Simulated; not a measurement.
# Cu on Pd (Palladium) (111)

The task, for Pd (Palladium): cut and relax a (111) slab, then find where and how strongly Cu adsorbs.

Program: an electronic-structure code. Level of theory: DFT RPBE, scalar-relativistic, plane waves, PAW. These are calculated values, not measurements.

2 further runs of the same task are left out: 2 set aside as unsound or not needed.

## Step 1: Starting point

The structure is cubic, space group Fm-3m (No. 225). The conventional cell has a = 3.979 Å, b = 3.979 Å, c = 3.979 Å, α = 90.00°, β = 90.00°, γ = 90.00°. Pd (site symmetry m-3m) has 12 Pd at 2.81 Å as nearest neighbours.

Structure file:

```cif
data_structure
_symmetry_space_group_name_H-M 'Fm-3m'
_symmetry_Int_Tables_number 225
_cell_length_a 3.9795
_cell_length_b 3.9795
_cell_length_c 3.9795
_cell_angle_alpha 90.000
_cell_angle_beta 90.000
_cell_angle_gamma 90.000
_cell_volume 63.02
loop_
_atom_site_label
_atom_site_type_symbol
_atom_site_symmetry_multiplicity
_atom_site_Wyckoff_symbol
_atom_site_fract_x
_atom_site_fract_y
_atom_site_fract_z
_atom_site_occupancy
Pd1 Pd 4 a 0.00000 0.00000 0.00000 1
```

It is the result of an earlier relaxation at this level (volume 15.75 Å³/atom; gap on the mesh: none (metal)).

## Step 2: The slab

Planes are indexed in the bulk's conventional cell (Fm-3m (No. 225)), a = 3.979 Å, b = 3.979 Å, c = 3.979 Å, α = 90.00°, β = 90.00°, γ = 90.00°.

A (111) slab, 6.9 Å thick as cut, with 17 Å of vacuum; its outer planes are Pd (top) and Pd (bottom).

The slab as cut. Its planes from the bottom up:

| plane | atoms per cell | height over the lowest (Å) |
| --- | --- | --- |
| 1 | Pd | 0.00 |
| 2 | Pd | 2.30 |
| 3 | Pd | 4.60 |
| 4 | Pd | 6.89 |

## Step 3: Relaxing the clean slab

input.yaml

```yaml
crystal:
  lattice:
    - [2.8139136283, 0.0, 0.0]
    - [-1.4069568142, 2.4369206862, 0.0]
    - [0.0, 0.0, 23.8926525696]
  atoms:
    - { symbol: Pd, position: [0.6666666667, 0.3333333333, 0.355757904] }
    - { symbol: Pd, position: [0.3333333333, 0.6666666667, 0.4519193013] }
    - { symbol: Pd, position: [0.0, 0.0, 0.5480806987] }
    - { symbol: Pd, position: [0.6666666667, 0.3333333333, 0.644242096] }
basis:
  ecutwfc: 420
kpoints:
  mp_grid: { grid: [12, 12, 1] }
hamiltonian:
  xc: rpbe
scf:
  occupations: { method: gaussian, width: 0.1 }
output:
  forces: true
  eigenvalues: true
  write_density: true
  write_potential: true
  elf: true
  volumetric_format: npy
relax:
  adjacent_minimum: "off"
  f_tol: 0.03
  max_steps: 70
  constraints: [{ sites: [0, 1] }]
efield:
  axis: 3
  dipole_correction: true
```

The run is started by

```sh
$ dft run input.yaml --threads 2 --pin off --max-ram 5120MiB --backend cpu --events-out ev --progress --plain --runs-dir out
```

What it wrote:

```text
Warning: RAYON_NUM_THREADS=2 ignored (pool sized by the plan → 2); use --threads N
Engine: dft, aarch64-unknown-linux-gnu
Pseudopotentials: kind: paw
Pseudopotential: Pd, paw, valence charge 18, recommended cutoff 420 eV (normal), Pd.paw
Functional definition: RPBE
  parameter kappa = 0.804
  parameter beta = 0.06672455060314922
  exchange = rpbe_x(kappa = kappa, mu = beta*pi^2/3)
  correlation = pbe_c(beta = beta)
Crystal: 4 atoms, lattice volume = 163.839 Å³
Basis set: ecut = 420 eV, 3223 PW (Γ), exchange–correlation on 40×40×320 points (8 copies of the dense FFT grid, shifted against one another)
Bands: 44, of which v1, the nominal top of the filled ones, is band 36 counted from 1 (35 counted from 0)
Symmetry: 6 space group operations
k-points: 19 of 144 (time reversal used)
Non-local potential: Pd, projectors of the file, l = 0: 2, l = 1: 2, l = 2: 2, l = 3: 1
PAW form: soft (Blöchl's): semilocal exchange-correlation on the pseudo side does not see the compensation charge
PAW frozen core: Pd, regenerated for the run's functional, and the local potential with it (the file was generated under x = pbe(κ = 0.804, μ = 0.2195149727645171), c = pbe(β = 0.06672455060314922))
PAW one-centre angular grid: Pd, 590 points (default); XC on 64 Gauss nodes
Initial density: superposition of atomic densities (neutral atoms: chi_scale 0, normalization atom), corrected by the library's trained network
Initial wavefunctions: pseudopotential atomic-orbital guess
Functional: x = rpbe, c = pbe(β = 0.06672455060314922)
SCF iter   1: F=—  HF=-27921.368151 eV  |F-HF|=—  |Δ(HF+E_count)|=         —  Δρ=1.18e-2  dr2=1.17e0  ethr=1.77e-3  p=-0.000 e·Å  D=-1.24e-14 V/Å  ΔV_dip=0.00 eV  dr2_dipole=1.12e-6  V_vac-E_F(+/−)=4.93/4.93 eV  ⟨swp⟩=8.4  Hψ=3559  notcnv=0  defer=5
efield: sawtooth ramp at fractional position 0.9500 (placed from the atoms, in the widest stretch of the axis that holds none; the zero of the levels goes with the place), width 0.1000; the density the first Hamiltonian is built on has a dipole p = -0.000 e·Å; the dipole correction subtracts the counter field D = -1.24e-14 V/Å, which shifts the + side's vacuum level by +0.00 eV against the − side's; the planar-averaged density in the ramp window peaks in size at 2.7e-5 e/Å³
preconditioner: auto → LDOS  [metal: Δε(μ)=0.008 eV  Ē_g=6.993 eV  σ=0.100 eV  W_gap=0.04  n_scr=18 (ndim 8)  ℏωp=18.3 eV  f_vac=0.573  D(μ)=11.72/eV (n_scr^D=140)  β→1.0]
SCF iter   2: F=—  HF=-27921.354988 eV  |F-HF|=—  |Δ(HF+E_count)|=   1.32e-2  Δρ=8.05e-3  dr2=2.42e-1  ethr=1.62e-3  p=-0.000 e·Å  D=-1.53e-5 V/Å  ΔV_dip=0.00 eV  dr2_dipole=1.47e-8  V_vac-E_F(+/−)=5.08/5.08 eV  ⟨swp⟩=2.4  Hψ=1085  notcnv=0  defer=47
SCF iter   3: F=—  HF=-27921.346641 eV  |F-HF|=—  |Δ(HF+E_count)|=   8.35e-3  Δρ=3.70e-3  dr2=1.35e-1  ethr=3.36e-4  p=0.000 e·Å  D=3.71e-5 V/Å  ΔV_dip=-0.00 eV  dr2_dipole=7.23e-7  V_vac-E_F(+/−)=5.04/5.04 eV  ⟨swp⟩=2.2  Hψ=1093  notcnv=0  defer=47
SCF iter   4: F=—  HF=-27921.342127 eV  |F-HF|=—  |Δ(HF+E_count)|=   4.51e-3  Δρ=9.99e-4  dr2=3.03e-3  ethr=1.87e-4  p=-0.000 e·Å  D=-2.46e-5 V/Å  ΔV_dip=0.00 eV  dr2_dipole=4.40e-7  V_vac-E_F(+/−)=5.07/5.07 eV  ⟨swp⟩=1.5  Hψ=805  notcnv=0  defer=47
SCF iter   5: F=—  HF=-27921.342548 eV  |F-HF|=—  |Δ(HF+E_count)|=   4.21e-4  Δρ=3.20e-4  dr2=2.94e-4  ethr=4.21e-6  p=0.000 e·Å  D=4.25e-5 V/Å  ΔV_dip=-0.00 eV  dr2_dipole=1.40e-7  V_vac-E_F(+/−)=5.07/5.07 eV  ⟨swp⟩=2.2  Hψ=1184  notcnv=0  defer=47
SCF iter   6: F=-27921.342506 eV  HF=-27921.342520 eV  |F-HF|=1.47e-5  |Δ(HF+E_count)|=   2.81e-5  Δρ=8.34e-5  dr2=2.02e-5  ethr=3.12e-8  p=-0.000 e·Å  D=-3.08e-6 V/Å  ΔV_dip=0.00 eV  dr2_dipole=5.94e-12  V_vac-E_F(+/−)=5.07/5.07 eV  ⟨swp⟩=19.9  Hψ=8453  notcnv=0
SCF 1 converged in 6 iterations: F = -27921.342506 eV  dr2 = 2.02e-5
relax step   1: F+E_penalty+E_count = -27921.34250557 eV  Δ(F+E_penalty+E_count) = +0.000e0 eV  max|allowed force component| = 9.190e-2 eV/Å  Δτ_max = 0.0000 Å  (6 SCF iters, dr2 threshold 2.25e-5 eV, accepted)
[... 15 lines left out ...]
relax step   2: F+E_penalty+E_count = -27921.34301815 eV  Δ(F+E_penalty+E_count) = -5.126e-4 eV  max|allowed force component| = 5.643e-2 eV/Å  Δτ_max = 0.0268 Å  (9 SCF iters, accepted)
[... 14 lines left out ...]
relax step   3: F+E_penalty+E_count = -27921.34322283 eV  Δ(F+E_penalty+E_count) = -2.047e-4 eV  max|allowed force component| = 4.392e-4 eV/Å  Δτ_max = 0.0085 Å  (9 SCF iters, accepted)
WARN: The input density's exchange-correlation potential varies sharply where the density is thin. Do not read a vacuum level from v_tot or v_xc, or from such a field of the output density. On a cell that repeats whose density bears no net charge and no dipole along the vacuum's axis use v_es (v_loc + v_h of the components); under efield.dipole_correction with no amplitude use v_es + v_field, which holds any external_charges[].barrier, or the levels of the report's work_function block, which leave it out; under a non-zero efield.amplitude the vacuum is tilted and has no level; on a cell that repeats and bears such a dipole with no correction it is tilted too, and efield.dipole_correction with no amplitude gives each side of its ramp a level where efield: is served; in a cell that repeats whose density bears a net charge (total_charge, or a fill off its count) it is curved and has none; of a slab under crystal.periodic whose density bears no net charge use v_es, which has a level on each side, short of where the two are joined; of another it falls or rises all the way out and has none; of a slab beside external_charges read slab_vacuum_level instead, which it has where they leave it neutral. The grid or the basis barely resolves most such structure, and the values can differ between equally converged runs; as a rule a tighter scf.convergence.dr2_threshold does not remove it. Where the density itself ripples (under the LDA too) a higher basis.ecutwfc lessens it. The files hold the spikes' plane waves up to the density's cutoff. Files: v_tot and the like, and their columns of v_z.tsv (output.write_potential); v_xc and the like, and their columns of v_comp_z.tsv (output.write_potential_components); where files of the output density stand in their place, no point of their own thin density is over the threshold below, and this is of outcome.potential() and, of a run that writes arrays (npy), the arrays of these names. Measured: with its Gaussian average of σ = 0.25 Å subtracted twice, the exchange-correlation potential is over 0.1 eV at 3 of the grid points where the equally averaged density (valence and model cores) is under 1e-3 e/Å³, and 0.102 eV at the most among them, at an averaged density of 4.5e-8 e/Å³. See output.write_potential in the manual, Limitations
SCF converged after 9 iterations
Free energy (F): -27921.343223 eV
Harris-Foulkes:  -27921.343223 eV  (|F-HF|=5.41e-9)
Internal energy: -27921.283266 eV  (E = F + TS)
E sigma→0 (E₀):  -27921.313245 eV
Entropy (-TS):   -0.059956 eV (-14.989 meV/atom)
Fermi energy:    3.885847 eV
Dipole field:    D = -0.000136 V/Å  (p = -0.000123 e·Å, saw-weighted, corrected)
Work function:   Φ+ = 5.0749 eV   Φ− = 5.0717 eV
Levels:          The Fermi level and band energies are counted from a zero that moves with the ramp; work functions are not
--- Per-component energies (eV) ---
  E_band       = -1660.774832
  E_kinetic    = 2050.940493
  E_local      = -113851.613509  (includes V_loc(G=0)·N_el)
  E_nonlocal   = 867.061017
  E_hartree    = 55715.592445
  E_xc         = -672.121246
  E_vxc        = -841.211191  (∫ρ·V_xc dr)
  E_paw        = -15032.479056  (= ΣΔE_a)
  E_vpaw       = -1317.134764  (= ΣTr[D̂ρ^β])
  E_aug_tail   = 0.000871  (compensation charges beyond the density's cutoff)
  E_efield     = 0.000000  (sawtooth field / dipole correction)
  E_vefield    = -0.000079  (∫n·V_field dr)
  E_ewald      = 43001.771084
  E_core_change = -0.435366  (= ΣΔE_core)
  E_smearing   = -0.059956  (= −TS)
  E_closure    = -0.000000  (closes the sum)
  Σ components = -27921.343223   (vs F -27921.343223, Δ=0.00e0)
--- Forces (eV/Å), atoms counted from 1 ---
  atom   1  Pd    -0.00000000     0.00000000    -0.01929375
  atom   2  Pd    -0.00000000     0.00000000     0.01859658
  atom   3  Pd     0.00000000     0.00000000     0.00043917
  atom   4  Pd     0.00000000     0.00000000     0.00027454
  max |Σ_I F_I| component: 1.65e-5 eV/Å
--- Band table (eV; the first three rows and the last of 19) ---
  k-point 0: bands = ["-80.0281", "-80.0064", "-79.6463", "-79.6433", "-45.8483", "-45.6824", "-45.6219", "-45.6219", "-45.5965", "-45.5965", "-45.3360", "-45.3360", "-45.3335", "-45.3335", "-45.2062", "-45.2006", "-2.2536", "-1.2116", "-0.6977", "-0.5465", "1.3633", "1.4167", "1.4167", "1.4903", "1.4903", "1.5105", "1.7512", "1.7512", "1.8230", "1.8230", "2.4639", "2.8099", "2.8099", "3.0440", "3.0440", "3.5230", "3.5230", "3.8325", "3.8325", "4.5035", "5.5028", "8.7838", "8.8710", "9.8677"]
[... 3 lines left out ...]
--- Relaxed structure (3 steps of the walk, 3 accepted, 0 SCFs on fresh bases) ---
  F+E_penalty+E_count = -27921.34322283 eV   max|allowed force component| = 4.392e-4 eV/Å
  atoms:
    - { symbol: Pd, position: [0.6666666666666667, 0.3333333333333333, 0.355757904] }
    - { symbol: Pd, position: [0.3333333333333333, 0.6666666666666667, 0.4519193013] }
    - { symbol: Pd, position: [-2.2990556753890262e-17, -1.8642806669558054e-17, 0.5473140212579448] }
    - { symbol: Pd, position: [0.6666666666666667, 0.3333333333333333, 0.6436652603128357] }
```

Wall time 27 s (2 threads of Arm Neoverse V2, shared host); peak memory 0.43 GiB.

The steps of the relaxation:

| step | E - E(step 1) (eV/cell) | largest force component (eV/Å) |
| --- | --- | --- |
| 1 | 0.0000 | 0.0919 |
| 2 | -0.0005 | 0.0564 |
| 3 | -0.0007 | 0.0004 |

Step 1 is the start.

A dipole layer in the vacuum cancels the field that periodic copies would set up if the slab's two faces differ.

Atoms 1, 2, counted from 1, stay fixed.

This gives work function 5.07 eV.

Plane-averaged electrostatic potential energy of an electron across the slab, counted from the Fermi level:

(z (Å), V (eV)): (2.69, 5.07), (2.99, 5.07), (3.58, 5.07), (3.88, 5.07), (4.18, 5.07), (4.48, 5.07), (5.08, 5.07), (5.38, 5.06), (5.67, 5.05), (5.97, 5.02), (6.57, 4.80), (6.87, 4.47), (7.17, 3.71), (7.47, 1.91), (8.06, -10.69), (8.36, -16.60), (8.66, -16.27), (9.26, -2.63), (9.56, 1.26), (9.86, 0.30), (10.15, -5.66), (10.75, -17.42), (11.05, -14.93), (11.35, -8.01), (11.65, -1.15), (12.24, -1.47), (12.54, -8.47), (12.84, -15.26), (13.14, -17.33), (13.74, -5.19), (14.04, 0.52), (14.34, 1.23), (14.63, -2.93), (15.23, -16.45), (15.53, -16.43), (15.83, -10.34), (16.43, 2.04), (16.72, 3.76), (17.02, 4.49), (17.32, 4.81), (17.92, 5.02), (18.22, 5.05), (18.52, 5.06), (18.82, 5.07), (19.41, 5.07), (19.71, 5.07), (20.01, 5.08), (20.31, 5.08), (20.91, 5.08), (21.20, 5.08)

Density in a lattice plane of the grid's cell (edges 2.81 and 23.89 Å, at 0.333 of the third edge), which holds Pd.

Ten even steps from ' ' (0.00 e/Å³) to '@' (13.61 e/Å³):
```
            
            
            
            
            
            
      **@@**
            
  ..        
            
  ..        
            
      **@@**
            
            
            
            
            
            
            
```
Columns run along the first of these edges and rows up along the second, over one cell in 6 and 20 even steps from the bottom left corner. Atoms in the plane (fractional): Pd at (0.67, 0.36), Pd at (0.67, 0.64).

ELF in the same plane.

Ten even steps from ' ' (0.00) to '@' (0.51):
```
            
            
            
            
            
::::::::::::
**==**@@++@@
------==++==
**%%**------
--------::--
**%%**------
------==++==
**--**@@==@@
::::::::::::
            
            
            
            
            
            
```
Columns run along the first of these edges and rows up along the second, over one cell in 6 and 20 even steps from the bottom left corner. Atoms in the plane (fractional): Pd at (0.67, 0.36), Pd at (0.67, 0.64).

Both are smooth fields of the valence electrons: close to the nuclei they are not physical.

[end of part 1 of 4]
